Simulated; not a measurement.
# In2Ag: one candidate structure, part 3 of 3

Where does In2Ag go from the start given, AlB2 type (P6/mmm, No. 191)?

DFT PBE, scalar-relativistic, plane waves, PAW.

### Step 5. Relaxing cell and atoms (candidate A)


File input.yaml:

```yaml
crystal:
  lattice:
    - [5.3320752965, 0.0, 0.0]
    - [-2.6660376483, 4.6177126617, 0.0]
    - [0.0, 0.0, 2.951844506]
  atoms:
    - { symbol: In, position: [0.3333333333, 0.6666666667, 0.5] }
    - { symbol: In, position: [0.6666666667, 0.3333333333, 0.5] }
    - { symbol: Ag, position: [0.0, 0.0, 0.0] }
basis:
  ecutwfc: 420
kpoints:
  mp_grid: { grid: [12, 12, 16] }
hamiltonian:
  xc: pbe
scf:
  occupations: { method: gaussian, width: 0.1 }
output:
  forces: true
  stress: true
  eigenvalues: true
relax:
  adjacent_minimum: "off"
  f_tol: 0.01
  max_steps: 80
  cell: { stress_tol: 0.05 }
```

Started as:

```bash
> dft run input.yaml --threads 1 --pin off --max-ram 2560MiB --backend cpu --events-out ev --progress --plain --runs-dir out
```

The log of the run:

```text
Warning: RAYON_NUM_THREADS=1 ignored (pool sized by the plan → 1); use --threads N
Engine: dft, aarch64-unknown-linux-gnu
Pseudopotentials: kind: paw
Pseudopotential: In, paw, valence charge 13, recommended cutoff 420 eV (normal), In.paw
Pseudopotential: Ag, paw, valence charge 19, recommended cutoff 420 eV (normal), Ag.paw
Functional definition: PBE
  parameter kappa = 0.804
  parameter beta = 0.06672455060314922
  exchange = pbe_x(kappa = kappa, mu = beta*pi^2/3)
  correlation = pbe_c(beta = beta)
Crystal: 3 atoms, lattice volume = 72.680 Å³
Basis set: ecut = 420 eV, 1431 PW (Γ), exchange–correlation on 72×72×40 points (8 copies of the dense FFT grid, shifted against one another)
Bands: 27, of which v1, the nominal top of the filled ones, is band 23 counted from 1 (22 counted from 0)
Symmetry: 24 space group operations
Space group: P6/mmm (ITA 191), of the structure as read, at distance tolerance 4.2e-5 Å
k-points: 171 of 2304
Non-local potential: In, projectors of the file, l = 0: 2, l = 1: 2, l = 2: 2, l = 3: 2
Non-local potential: Ag, projectors of the file, l = 0: 3, l = 1: 2, l = 2: 2, l = 3: 1
PAW form: soft (Blöchl's): semilocal exchange-correlation on the pseudo side does not see the compensation charge
PAW one-centre angular grid: In, 590 points (default); XC on 64 Gauss nodes
PAW one-centre angular grid: Ag, 590 points (default); XC on 64 Gauss nodes
Initial density: superposition of atomic densities (neutral atoms: chi_scale 0, normalization atom), corrected by the library's trained network
Initial wavefunctions: pseudopotential atomic-orbital guess
Functional: x = pbe(κ = 0.804, μ = 0.2195149727645171), c = pbe(β = 0.06672455060314922)
SCF iter   1: F=—  HF=-18785.856160 eV  |F-HF|=—  |Δ(HF+E_count)|=         —  Δρ=1.00e-3  dr2=1.43e-3  ethr=1.77e-3  ⟨swp⟩=6.0  Hψ=18613  notcnv=0
preconditioner: auto → Kerker (q_TF=auto, 2.519 Å⁻¹)  [metal: Δε(μ)=0.005 eV  Ē_g=13.139 eV  σ=0.100 eV  W_gap=0.03  n_scr=14 (ndim 8)  ℏωp=26.5 eV  f_vac=0.000  D(μ)=1.13/eV (n_scr^D=6)]
SCF iter   2: F=—  HF=-18785.856670 eV  |F-HF|=—  |Δ(HF+E_count)|=   5.10e-4  Δρ=6.79e-4  dr2=7.64e-4  ethr=3.17e-6  ⟨swp⟩=2.9  Hψ=10069  notcnv=0
SCF iter   3: F=—  HF=-18785.856545 eV  |F-HF|=—  |Δ(HF+E_count)|=   1.25e-4  Δρ=1.53e-4  dr2=3.99e-5  ethr=1.70e-6  ⟨swp⟩=2.0  Hψ=5543  notcnv=0
SCF iter   4: F=—  HF=-18785.856508 eV  |F-HF|=—  |Δ(HF+E_count)|=   3.68e-5  Δρ=7.40e-5  dr2=2.58e-6  ethr=8.86e-8  ⟨swp⟩=2.0  Hψ=5834  notcnv=0
SCF iter   5: F=—  HF=-18785.856510 eV  |F-HF|=—  |Δ(HF+E_count)|=   1.99e-6  Δρ=2.31e-5  dr2=6.32e-7  ethr=5.74e-9  ⟨swp⟩=2.0  Hψ=8236  notcnv=0
SCF iter   6: F=-18785.856510 eV  HF=-18785.856510 eV  |F-HF|=3.27e-9  |Δ(HF+E_count)|=   1.67e-8  Δρ=6.34e-6  dr2=3.92e-8  ethr=2.22e-10  ⟨swp⟩=4.2  Hψ=18921  notcnv=0
SCF 1 converged in 6 iterations: F = -18785.856510 eV  dr2 = 3.92e-8
relax step   1: F+E_penalty+E_count = -18785.85651037 eV  Δ(F+E_penalty+E_count) = +0.000e0 eV  max|allowed force component| = 1.449e-16 eV/Å  Δτ_max = 0.0000 Å  P = -0.014 GPa  Ω = 72.680 Å³  (6 SCF iters, dr2 threshold 1.00e-7 eV, accepted)
Crystal: 3 atoms, lattice volume = 72.484 Å³
Initial density: handed on by an earlier stage of this run
Initial wavefunctions: those handed on with the density
iter 1 solved again at ethr=1.76e-6 eV; its pass at ethr=3.10e-3 eV (dr2=7.91e-4 eV) is discarded
SCF iter   1: F=—  HF=-18785.865331 eV  |F-HF|=—  |Δ(HF+E_count)|=         —  Δρ=8.53e-4  dr2=7.20e-4  ethr=1.76e-6  ⟨swp⟩=2.0  Hψ=25993  notcnv=0
preconditioner: auto → Kerker (q_TF=auto, 2.520 Å⁻¹)  [metal: Δε(μ)=0.041 eV  Ē_g=13.139 eV  σ=0.100 eV  W_gap=0.23  n_scr=26 (ndim 8)  ℏωp=26.5 eV  f_vac=0.000  D(μ)=1.15/eV (n_scr^D=6)]
SCF iter   2: F=—  HF=-18785.865244 eV  |F-HF|=—  |Δ(HF+E_count)|=   8.68e-5  Δρ=5.84e-4  dr2=3.50e-4  ethr=1.60e-6  ⟨swp⟩=1.0  Hψ=4617  notcnv=0
SCF iter   3: F=—  HF=-18785.865160 eV  |F-HF|=—  |Δ(HF+E_count)|=   8.43e-5  Δρ=8.78e-5  dr2=7.37e-6  ethr=7.77e-7  ⟨swp⟩=2.1  Hψ=5977  notcnv=0
SCF iter   4: F=—  HF=-18785.865129 eV  |F-HF|=—  |Δ(HF+E_count)|=   3.08e-5  Δρ=3.21e-5  dr2=4.54e-7  ethr=1.64e-8  ⟨swp⟩=2.1  Hψ=7709  notcnv=0
SCF iter   5: F=-18785.865129 eV  HF=-18785.865129 eV  |F-HF|=3.89e-9  |Δ(HF+E_count)|=   1.21e-7  Δρ=7.89e-6  dr2=4.57e-8  ethr=6.67e-10  ⟨swp⟩=5.1  Hψ=17815  notcnv=0
SCF 2 converged in 5 iterations: F = -18785.865129 eV  dr2 = 4.57e-8
relax step   2: F+E_penalty+E_count = -18785.86512927 eV  Δ(F+E_penalty+E_count) = -8.619e-3 eV  max|allowed force component| = 4.048e-17 eV/Å  Δτ_max = 0.0000 Å  P = -0.029 GPa  Ω = 72.484 Å³  energy of the carried Pulay correction = +5.549e-5 eV  (5 SCF iters, dr2 threshold 3.00e-7 eV, accepted)
Crystal: 3 atoms, lattice volume = 72.279 Å³
Basis set: ecut = 420 eV, 1397 PW (Γ), exchange–correlation on 72×72×40 points (8 copies of the dense FFT grid, shifted against one another)
iter 1 solved again at ethr=5.06e-7 eV; its pass at ethr=3.10e-3 eV (dr2=2.28e-4 eV) is discarded
SCF iter   1: F=—  HF=-18785.866755 eV  |F-HF|=—  |Δ(HF+E_count)|=         —  Δρ=4.27e-4  dr2=2.08e-4  ethr=5.06e-7  ⟨swp⟩=2.0  Hψ=26267  notcnv=0
preconditioner: auto → Kerker (q_TF=auto, 2.521 Å⁻¹)  [metal: Δε(μ)=0.014 eV  Ē_g=13.150 eV  σ=0.100 eV  W_gap=0.08  n_scr=26 (ndim 8)  ℏωp=26.6 eV  f_vac=0.000  D(μ)=1.29/eV (n_scr^D=6)]
SCF iter   2: F=—  HF=-18785.866697 eV  |F-HF|=—  |Δ(HF+E_count)|=   5.80e-5  Δρ=2.83e-4  dr2=8.97e-5  ethr=4.63e-7  ⟨swp⟩=1.0  Hψ=4617  notcnv=0
SCF iter   3: F=—  HF=-18785.866679 eV  |F-HF|=—  |Δ(HF+E_count)|=   1.80e-5  Δρ=8.42e-5  dr2=7.82e-6  ethr=1.99e-7  ⟨swp⟩=1.9  Hψ=5621  notcnv=0
SCF iter   4: F=-18785.866678 eV  HF=-18785.866678 eV  |F-HF|=4.91e-8  |Δ(HF+E_count)|=   1.52e-6  Δρ=1.94e-5  dr2=2.23e-7  ethr=6.67e-10  ⟨swp⟩=4.1  Hψ=19982  notcnv=0
SCF 3 converged in 4 iterations: F = -18785.866678 eV  dr2 = 2.23e-7
relax step   3: F+E_penalty+E_count = -18785.86667774 eV  Δ(F+E_penalty+E_count) = -1.548e-3 eV  max|allowed force component| = 8.018e-17 eV/Å  Δτ_max = 0.0000 Å  P = +0.064 GPa  Ω = 72.279 Å³  energy of the carried Pulay correction = +1.153e-4 eV  (4 SCF iters, dr2 threshold 3.00e-7 eV, accepted)
Crystal: 3 atoms, lattice volume = 72.448 Å³
Basis set: ecut = 420 eV, 1409 PW (Γ), exchange–correlation on 72×72×40 points (8 copies of the dense FFT grid, shifted against one another)
iter 1 solved again at ethr=2.01e-7 eV; its pass at ethr=3.10e-3 eV (dr2=9.06e-5 eV) is discarded
SCF iter   1: F=—  HF=-18785.866940 eV  |F-HF|=—  |Δ(HF+E_count)|=         —  Δρ=3.04e-4  dr2=7.96e-5  ethr=2.01e-7  ⟨swp⟩=3.1  Hψ=24517  notcnv=0
preconditioner: auto → Kerker (q_TF=auto, 2.520 Å⁻¹)  [metal: Δε(μ)=0.067 eV  Ē_g=13.142 eV  σ=0.100 eV  W_gap=0.37  n_scr=26 (ndim 8)  ℏωp=26.5 eV  f_vac=0.000  D(μ)=1.33/eV (n_scr^D=6)]
SCF iter   2: F=—  HF=-18785.866894 eV  |F-HF|=—  |Δ(HF+E_count)|=   4.58e-5  Δρ=1.66e-4  dr2=2.35e-5  ethr=1.77e-7  ⟨swp⟩=2.0  Hψ=5422  notcnv=0
SCF iter   3: F=—  HF=-18785.866892 eV  |F-HF|=—  |Δ(HF+E_count)|=   2.76e-6  Δρ=7.27e-5  dr2=4.91e-6  ethr=5.22e-8  ⟨swp⟩=1.0  Hψ=4618  notcnv=0
SCF iter   4: F=—  HF=-18785.866891 eV  |F-HF|=—  |Δ(HF+E_count)|=   7.93e-7  Δρ=1.36e-5  dr2=1.96e-7  ethr=1.09e-8  ⟨swp⟩=2.0  Hψ=5975  notcnv=0
SCF iter   5: F=-18785.866891 eV  HF=-18785.866891 eV  |F-HF|=5.18e-9  |Δ(HF+E_count)|=   3.18e-8  Δρ=4.35e-6  dr2=8.83e-9  ethr=3.11e-10  ⟨swp⟩=5.1  Hψ=16954  notcnv=0
SCF 4 converged in 5 iterations: F = -18785.866891 eV  dr2 = 8.83e-9
relax step   4: F+E_penalty+E_count = -18785.86689085 eV  Δ(F+E_penalty+E_count) = -2.131e-4 eV  max|allowed force component| = 4.934e-17 eV/Å  Δτ_max = 0.0000 Å  P = -0.052 GPa  Ω = 72.448 Å³  energy of the carried Pulay correction = +6.423e-5 eV  (5 SCF iters, dr2 threshold 1.40e-7 eV, accepted)
Crystal: 3 atoms, lattice volume = 72.332 Å³
iter 1 solved again at ethr=4.09e-8 eV; its pass at ethr=3.10e-3 eV (dr2=1.84e-5 eV) is discarded
SCF iter   1: F=—  HF=-18785.866986 eV  |F-HF|=—  |Δ(HF+E_count)|=         —  Δρ=1.16e-4  dr2=1.94e-5  ethr=4.09e-8  ⟨swp⟩=2.5  Hψ=22228  notcnv=0
preconditioner: auto → Kerker (q_TF=auto, 2.521 Å⁻¹)  [metal: Δε(μ)=0.050 eV  Ē_g=13.146 eV  σ=0.100 eV  W_gap=0.28  n_scr=26 (ndim 8)  ℏωp=26.6 eV  f_vac=0.000  D(μ)=1.33/eV (n_scr^D=6)]
SCF iter   2: F=—  HF=-18785.866958 eV  |F-HF|=—  |Δ(HF+E_count)|=   2.80e-5  Δρ=5.43e-5  dr2=4.27e-6  ethr=4.09e-8  ⟨swp⟩=2.0  Hψ=5541  notcnv=0
SCF iter   3: F=—  HF=-18785.866944 eV  |F-HF|=—  |Δ(HF+E_count)|=   1.41e-5  Δρ=2.59e-5  dr2=1.19e-6  ethr=9.48e-9  ⟨swp⟩=1.1  Hψ=4633  notcnv=0
SCF iter   4: F=—  HF=-18785.866943 eV  |F-HF|=—  |Δ(HF+E_count)|=   2.95e-7  Δρ=7.90e-6  dr2=4.74e-8  ethr=2.64e-9  ⟨swp⟩=2.0  Hψ=5538  notcnv=0
SCF iter   5: F=-18785.866943 eV  HF=-18785.866943 eV  |F-HF|=4.18e-9  |Δ(HF+E_count)|=   9.32e-9  Δρ=2.95e-6  dr2=5.79e-9  ethr=2.21e-11  ⟨swp⟩=5.6  Hψ=18714  notcnv=0
SCF 5 converged in 5 iterations: F = -18785.866943 eV  dr2 = 5.79e-9
relax step   5: F+E_penalty+E_count = -18785.86694328 eV  Δ(F+E_penalty+E_count) = -5.243e-5 eV  max|allowed force component| = 1.264e-16 eV/Å  Δτ_max = 0.0000 Å  P = +0.017 GPa  Ω = 72.332 Å³  energy of the carried Pulay correction = +9.865e-5 eV  (5 SCF iters, dr2 threshold 9.95e-9 eV, accepted)
Basis set: ecut = 420 eV, 1409 PW (Γ), exchange–correlation on 72×72×48 points (8 copies of the dense FFT grid, shifted against one another)
Initial wavefunctions: pseudopotential atomic-orbital guess (no wavefunctions were taken with the density)
iter 1 solved again at ethr=1.11e-8 eV; its pass at ethr=3.10e-3 eV (dr2=4.98e-6 eV) is discarded
SCF iter   1: F=—  HF=-18785.866817 eV  |F-HF|=—  |Δ(HF+E_count)|=         —  Δρ=4.82e-5  dr2=2.67e-7  ethr=1.11e-8  ⟨swp⟩=3.9  Hψ=32167  notcnv=0
preconditioner: auto → Kerker (q_TF=auto, 2.521 Å⁻¹)  [metal: Δε(μ)=0.050 eV  Ē_g=13.147 eV  σ=0.100 eV  W_gap=0.27  n_scr=26 (ndim 8)  ℏωp=26.6 eV  f_vac=0.000  D(μ)=1.33/eV (n_scr^D=6)]
SCF iter   2: F=—  HF=-18785.866812 eV  |F-HF|=—  |Δ(HF+E_count)|=   5.20e-6  Δρ=2.53e-5  dr2=7.36e-8  ethr=5.93e-10  ⟨swp⟩=2.7  Hψ=8407  notcnv=0
SCF iter   3: F=—  HF=-18785.866812 eV  |F-HF|=—  |Δ(HF+E_count)|=   2.14e-7  Δρ=1.43e-6  dr2=6.37e-10  ethr=1.64e-10  ⟨swp⟩=2.0  Hψ=8310  notcnv=0
SCF iter   4: F=—  HF=-18785.866812 eV  |F-HF|=—  |Δ(HF+E_count)|=  3.13e-10  Δρ=4.32e-7  dr2=1.12e-10  ethr=1.42e-12  ⟨swp⟩=2.0  Hψ=8386  notcnv=0
SCF iter   5: F=-18785.866812 eV  HF=-18785.866812 eV  |F-HF|=0.00e0  |Δ(HF+E_count)|=  2.55e-11  Δρ=1.55e-7  dr2=2.13e-11  ethr=1.00e-12  ⟨swp⟩=6.1  Hψ=20674  notcnv=0
SCF 6 converged in 5 iterations: F = -18785.866812 eV  dr2 = 2.13e-11
relax step   6: F+E_penalty+E_count = -18785.86681199 eV  Δ(F+E_penalty+E_count) = +1.313e-4 eV  max|allowed force component| = 1.203e-16 eV/Å  Δτ_max = 0.0000 Å  P = +0.016 GPa  Ω = 72.332 Å³  stress off target by 2.02e-2 GPa  SCF on the basis re-selected at this cell (its energy is not comparable with the rows above)  (5 SCF iters)
basis re-selected at this cell: Δ(F+E_penalty+E_count) = +1.313e-4 eV, ΔP = -0.002 GPa vs the last step (what re-selecting the basis moved, of the pressure what is left beyond the Pulay correction that the steps carried, after the strain that the cell walked since its last selection, with what the two solves' SCF thresholds leave and, on support functions, any second-order correction that the steps lacked; it is no measure of the basis error at this ecutwfc). The dense FFT grid was sized anew with the basis: this SCF ran on 36×36×24 points, the steps before it on 36×36×20, so part of this shift can come from that change (see relax.cell in the input reference). This SCF's stress stands 2.02e-2 GPa from its target on what of the cell is left free (relax.cell.stress_tol is 5.00e-2 GPa) and its largest allowed force component is 1.20e-16 eV/Å (relax.f_tol is 1.00e-2 eV/Å): within both
SCF converged after 5 iterations
Free energy (F): -18785.866812 eV
Harris-Foulkes:  -18785.866812 eV  (|F-HF|=0.00e0)
Internal energy: -18785.860156 eV  (E = F + TS)
E sigma→0 (E₀):  -18785.863484 eV
Entropy (-TS):   -0.006656 eV (-2.219 meV/atom)
Fermi energy:    11.383268 eV
--- Per-component energies (eV) ---
  E_band       = -365.335952
  E_kinetic    = 1009.854754
  E_local      = -4960.649127  (includes V_loc(G=0)·N_el)
  E_nonlocal   = 813.175639
  E_hartree    = 2108.961235
  E_xc         = -615.728367
  E_vxc        = -433.373476  (∫ρ·V_xc dr)
  E_paw        = -12207.998957  (= ΣΔE_a)
  E_vpaw       = -1012.266597  (= ΣTr[D̂ρ^β])
  E_aug_tail   = 0.000359  (compensation charges beyond the density's cutoff)
  E_ewald      = -4933.475692
  E_smearing   = -0.006656  (= −TS)
  E_closure    = 0.000000  (closes the sum)
  Σ components = -18785.866812   (vs F -18785.866812, Δ=0.00e0)
--- Forces (eV/Å), atoms counted from 1 ---
  atom   1  In    -0.00000000     0.00000000    -0.00000000
  atom   2  In     0.00000000    -0.00000000     0.00000000
  atom   3  Ag     0.00000000    -0.00000000     0.00000000
  max |Σ_I F_I| component: 2.10e-30 eV/Å
--- Stress (GPa, compression-positive) ---
        0.020178       0.000000       0.000000
       -0.000000       0.020178       0.000000
        0.000000       0.000000       0.007028
  P = ⅓ Tr σ = 0.0158 GPa (0.158 kbar)
--- Band table (eV; the first three rows and the last of 171) ---
  k-point 0: bands = ["-80.5150", "-44.0009", "-44.0009", "-43.9752", "-3.6720", "-3.4604", "-3.3184", "-3.3184", "-3.1577", "-3.1577", "-3.1194", "-3.1194", "-2.9861", "-2.9861", "2.2296", "6.2900", "6.6617", "6.6617", "7.5697", "7.5697", "8.6677", "11.1126", "11.1126", "11.8048", "11.8048", "12.0537", "18.8487"]
  k-point 1: bands = ["-80.5149", "-44.0008", "-44.0008", "-43.9771", "-3.6502", "-3.4347", "-3.3173", "-3.3173", "-3.1566", "-3.1566", "-3.1313", "-3.1313", "-2.9949", "-2.9949", "2.2976", "6.3441", "6.6831", "6.6831", "7.5236", "7.5236", "8.7254", "11.1613", "11.1613", "11.9086", "11.9086", "12.0913", "17.9946"]
  k-point 2: bands = ["-80.5146", "-44.0003", "-44.0003", "-43.9824", "-3.5883", "-3.3610", "-3.3142", "-3.3142", "-3.1649", "-3.1649", "-3.1535", "-3.1535", "-3.0197", "-3.0197", "2.5024", "6.4990", "6.7433", "6.7433", "7.3994", "7.3994", "8.9005", "11.3069", "11.3069", "12.2061", "12.2074", "12.2074", "16.4014"]
  k-point 170: bands = ["-80.5121", "-44.0244", "-43.9968", "-43.9968", "-3.4644", "-3.4563", "-3.3265", "-3.3265", "-3.2701", "-3.2701", "-3.1849", "-2.9179", "-2.8539", "-2.8539", "6.1773", "6.1773", "7.0764", "7.0764", "7.6685", "9.1364", "9.1364", "9.8946", "9.8946", "10.1859", "12.8085", "16.8844", "17.4494"]
--- Relaxed structure (5 steps of the walk, 5 accepted, 1 SCFs on fresh bases) ---
  F+E_penalty+E_count = -18785.86681199 eV   max|allowed force component| = 1.203e-16 eV/Å   (the final SCF, on the basis selected at the relaxed cell)
  cell:  # Å, volume = 72.3317 Å³
    - [5.25613389427393, 2.8456266536879635e-11, -2.2966843836589223e-33]
    - [-2.628066947161609, 4.551945478119427, -5.565038259149733e-34]
    - [-1.2714477577443731e-33, -1.0898123637808915e-33, 3.023186487677181]
  atoms:
    - { symbol: In, position: [0.3333333333333333, 0.6666666666666666, 0.49999999999999994] }
    - { symbol: In, position: [0.6666666666666666, 0.33333333333333326, 0.49999999999999994] }
    - { symbol: Ag, position: [-1.6218665937986227e-34, 1.2743941368427517e-35, 1.6472184286297693e-83] }
```

It took 83 s on 1 thread of Arm Neoverse V2, shared host; peak memory 0.53 GiB.

Relaxation path:

| step | energy from step 1 (eV/cell) | largest force component (eV/Å) | pressure (GPa) | volume (Å³) |
| --- | --- | --- | --- | --- |
| 1 | 0.0000 | 0.0000 | -0.01 | 72.68 |
| 2 | -0.0086 | 0.0000 | -0.03 | 72.48 |
| 3 | -0.0102 | 0.0000 | 0.06 | 72.28 |
| 4 | -0.0104 | 0.0000 | -0.05 | 72.45 |
| 5 | -0.0104 | 0.0000 | 0.02 | 72.33 |
| 6 | -0.0103 | 0.0000 | 0.02 | 72.33 |

Step 1 is the start. Step 6 repeats the geometry before it on a plane-wave basis chosen anew for that cell, so its energy need not be comparable with the rows above.

|  | before | after | change |
| --- | --- | --- | --- |
| a (Å) | 5.332 | 5.256 | -1.4 % |
| b (Å) | 5.332 | 5.256 | -1.4 % |
| c (Å) | 2.952 | 3.023 | +2.4 % |
| volume (Å³/atom) | 24.23 | 24.11 | -0.5 % |
| shortest distance (Å) | 2.952 | 3.023 | +2.4 % |
| space group (0.01 Å) | P6/mmm | P6/mmm | same |

Forces and stress were held to the start's 24 operations: a distortion of lower symmetry was not tested.

### Step 6. What came out

The summary covers parts 1 to 3.

Formation energies count from the elements, computed with the same settings in runs not shown here.

Rows marked E are candidates relaxed earlier by the same steps.

| candidate | start | space group at the end | atoms | volume (Å³/atom) | energy above the lowest (meV/atom) | gap on the mesh (eV) | formation energy (eV/atom) |
| --- | --- | --- | --- | --- | --- | --- | --- |
| E1 | structure reported for this formula (I4/mcm, No. 140) | I4/mcm | 6 | 23.40 | 0.0 | 0.00 | -0.033 |
| A | AlB2 type (P6/mmm, No. 191) | P6/mmm | 3 | 24.11 | 159.1 | 0.00 | +0.126 |

The lowest is E1, in I4/mcm; A follows 159 meV/atom higher. The ranking holds among these candidates alone. With -0.03 eV/atom the lowest lies under the elements, which doesn't yet make it stable against other compounds of them.
